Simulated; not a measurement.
**Si2BH7O: a few dozen steps of dynamics**

Aim: follow Si2BH7O for 30 steps with a Nosé-Hoover thermostat (300 K) and see how far bonds stretch and how energy moves between motion and potential.

Computed with an electronic-structure code, Gaussian basis. Level: PBE/6-31G* with D4 dispersion.

## (1) The relaxed structure

The structure was relaxed beforehand with PBE0-D4/def2-TZVP.

SMILES `B[SiH2][SiH2]O`, 11 atoms, charge 0, spin multiplicity 1.

Atoms are counted from 1 here; the program's logs count them from 0.

Bond lengths: B1–Si2 1.990 Å, B1–H5 1.195 Å, B1–H6 1.195 Å, Si2–Si3 2.364 Å, Si2–H7 1.490 Å, Si2–H8 1.493 Å, Si3–O4 1.653 Å, Si3–H9 1.483 Å, Si3–H10 1.492 Å, O4–H11 0.958 Å. Angles: Si2–B1–H5 120.9°, Si2–B1–H6 121.0°, H5–B1–H6 117.9°, B1–Si2–Si3 105.7°, B1–Si2–H7 114.7°, B1–Si2–H8 113.8°, Si3–Si2–H7 107.6°, Si3–Si2–H8 106.1°, H7–Si2–H8 108.5°, Si2–Si3–O4 111.6°, Si2–Si3–H9 111.0°, Si2–Si3–H10 108.8°, O4–Si3–H9 105.5°, O4–Si3–H10 111.2°, H9–Si3–H10 108.6°, Si3–O4–H11 117.4°.

## (2) The run

in.yaml

```yaml
crystal:
  periodic: [false, false, false]
  atoms:
    - {symbol: B, position_ang: [-1.173631, 1.893100, -0.153192]}
    - {symbol: Si, position_ang: [-0.888406, -0.038212, -0.539275]}
    - {symbol: Si, position_ang: [1.078347, -0.639234, 0.626707]}
    - {symbol: O, position_ang: [1.469771, -2.226757, 0.384199]}
    - {symbol: H, position_ang: [-0.638090, 2.736220, -0.810089]}
    - {symbol: H, position_ang: [-1.811261, 2.244553, 0.794930]}
    - {symbol: H, position_ang: [-1.982151, -0.934424, -0.069740]}
    - {symbol: H, position_ang: [-0.620994, -0.330892, -1.978868]}
    - {symbol: H, position_ang: [0.892701, -0.496533, 2.091527]}
    - {symbol: H, position_ang: [2.186048, 0.262593, 0.196137]}
    - {symbol: H, position_ang: [1.553168, -2.527315, -0.521635]}
basis:
  gaussian: {orbitals: "6-31G*"}
hamiltonian: {xc: {name: PBE}, dispersion: d4}
md: {timestep: 0.5 fs, n_steps: 30, ensemble: nvt_nose_hoover, temperature: 300, initial_velocities: maxwell_boltzmann, seed: 760}
```

Command:

```sh
dft run in.yaml --threads 2 --pin off --events-out ev --progress --plain --max-ram 4352MiB
```

Standard output, cut to the lines that bear on the results:

```text
Functional definition: PBE
  name "PBE"
  cite "Perdew, Burke & Ernzerhof, Phys. Rev. Lett. 77, 3865 (1996) doi:10.1103/PhysRevLett.77.3865"
  parent pbe
[...]
1004 factors; their error is unknown
[...]
mean field -18579.18676760 eV, -682.7725202842 hartree, gradient 6.6e-5 eV, S^2 0.000000; 0 other end points of the search recorded, 0 dependent functions left out
[...]
reference -18579.18680756 eV, -682.7725217529 hartree; 24, 24 occupied and 58, 58 virtual orbitals, 1004 factors
md step     0: t =     0.00 fs  T =   300.0 K  F+E_penalty+E_count = -18579.40541020 eV  E_kin = 0.349002 eV  conserved = -18579.05640821 eV  (26 SCF iters)
[...]
md step     7: t =     3.50 fs  T =   188.9 K  F+E_penalty+E_count = -18579.27465471 eV  E_kin = 0.219699 eV  conserved = -18579.05497688 eV  (30 SCF iters, 3 dispersion substeps)
[...]
md step    14: t =     7.00 fs  T =   230.6 K  F+E_penalty+E_count = -18579.32436373 eV  E_kin = 0.268290 eV  conserved = -18579.05628380 eV  (29 SCF iters, 3 dispersion substeps)
[...]
md step    21: t =    10.50 fs  T =   104.5 K  F+E_penalty+E_count = -18579.17562041 eV  E_kin = 0.121610 eV  conserved = -18579.05453107 eV  (29 SCF iters, 3 dispersion substeps)
[...]
md step    28: t =    14.00 fs  T =   165.2 K  F+E_penalty+E_count = -18579.24698552 eV  E_kin = 0.192157 eV  conserved = -18579.05587212 eV  (28 SCF iters, 3 dispersion substeps)
[...]
md step    29: t =    14.50 fs  T =   150.3 K  F+E_penalty+E_count = -18579.22937943 eV  E_kin = 0.174900 eV  conserved = -18579.05561744 eV  (29 SCF iters, 3 dispersion substeps)
[...]
md step    30: t =    15.00 fs  T =   133.9 K  F+E_penalty+E_count = -18579.20990061 eV  E_kin = 0.155715 eV  conserved = -18579.05541206 eV  (28 SCF iters, 3 dispersion substeps)
Total energy: -18579.20994032 eV, -682.7733718661 hartree
Atom 0 at    -1.153850     1.914198    -0.164271 Å, force     0.332442     0.889340    -1.016541 eV/Å
Atom 1 at    -0.879274    -0.026384    -0.523153 Å, force    -0.134949     0.037848    -0.181855 eV/Å
Atom 2 at     1.022612    -0.638139     0.624832 Å, force     0.993976    -0.823977    -0.098139 eV/Å
Atom 3 at     1.562785    -2.269954     0.371210 Å, force    -0.802337     0.862864    -0.484667 eV/Å
Atom 4 at    -0.583055     2.777068    -0.922611 Å, force    -0.592392    -0.996012     0.948924 eV/Å
Atom 5 at    -1.864402     2.299784     0.722484 Å, force     0.074733     0.107280     0.127414 eV/Å
Atom 6 at    -1.799780    -1.039127     0.050857 Å, force    -0.569203    -0.076987    -0.002115 eV/Å
Atom 7 at    -0.666415    -0.321125    -1.975332 Å, force     0.029613    -0.082705    -0.141278 eV/Å
Atom 8 at     0.784290    -0.440897     2.077482 Å, force    -0.021645    -0.106365     0.260577 eV/Å
Atom 9 at     2.064076     0.336898     0.204367 Å, force     0.383886     0.145244     0.000870 eV/Å
Atom 10 at     1.254699    -2.559079    -0.526983 Å, force     0.305877     0.043471     0.586811 eV/Å
Dipole moment:    -0.165079     0.069166    -0.223917 e Å
```

It took 55 s on 2 threads of Arm Neoverse V1, shared host.

## (3) The trajectory

One row in 2; energies are counted from the first frame:

| time (fs) | T (K) | potential (meV) | conserved (meV) | B1–H5 (Å) |
| --- | --- | --- | --- | --- |
| 0.0 | 300 | 0.0 | 0.00 | 1.195 |
| 1.0 | 292 | 9.1 | 0.33 | 1.243 |
| 2.0 | 254 | 54.5 | 0.78 | 1.283 |
| 3.0 | 207 | 109.1 | 1.24 | 1.308 |
| 4.0 | 177 | 144.5 | 1.55 | 1.315 |
| 5.0 | 179 | 142.5 | 1.44 | 1.302 |
| 6.0 | 207 | 109.7 | 0.86 | 1.271 |
| 7.0 | 231 | 81.0 | 0.12 | 1.227 |
| 8.0 | 216 | 97.6 | -0.04 | 1.179 |
| 9.0 | 161 | 163.4 | 0.85 | 1.138 |
| 10.0 | 110 | 223.0 | 1.87 | 1.115 |
| 11.0 | 113 | 219.0 | 1.49 | 1.120 |
| 12.0 | 153 | 171.6 | 0.39 | 1.150 |
| 13.0 | 177 | 143.6 | 0.10 | 1.195 |
| 14.0 | 165 | 158.4 | 0.54 | 1.243 |
| 15.0 | 134 | 195.5 | 1.00 | 1.283 |

Positions (Å) and forces (eV/Å) at 15.0 fs:

```xyz
11

B    -1.154    1.914   -0.164    0.332    0.889   -1.017
Si   -0.879   -0.026   -0.523   -0.135    0.038   -0.182
Si    1.023   -0.638    0.625    0.994   -0.824   -0.098
O     1.563   -2.270    0.371   -0.802    0.863   -0.485
H    -0.583    2.777   -0.923   -0.592   -0.996    0.949
H    -1.864    2.300    0.722    0.075    0.107    0.127
H    -1.800   -1.039    0.051   -0.569   -0.077   -0.002
H    -0.666   -0.321   -1.975    0.030   -0.083   -0.141
H     0.784   -0.441    2.077   -0.022   -0.106    0.261
H     2.064    0.337    0.204    0.384    0.145    0.001
H     1.255   -2.559   -0.527    0.306    0.043    0.587
```

## (4) What came out

```
                              quantity                          value
                                length             30 steps of 0.5 fs
     temperature, first and last frame                     300, 134 K
              temperature, second half  mean 157 K, from 105 to 230 K
                swing of the potential                        231 meV
largest change of the conserved energy                       1.88 meV
                        range of B1–H5               1.114 to 1.315 Å
```

The temperature starts at 300 K and ranges from 105 to 301 K; in so small a system it swings widely. The conserved energy moves by 1.88 meV, 0.8 % of the potential's swing, so the step is short enough for this stretch. B1–H5 swings most, by 0.20 Å; no bond breaks. A run of 15 fs gives no averages.
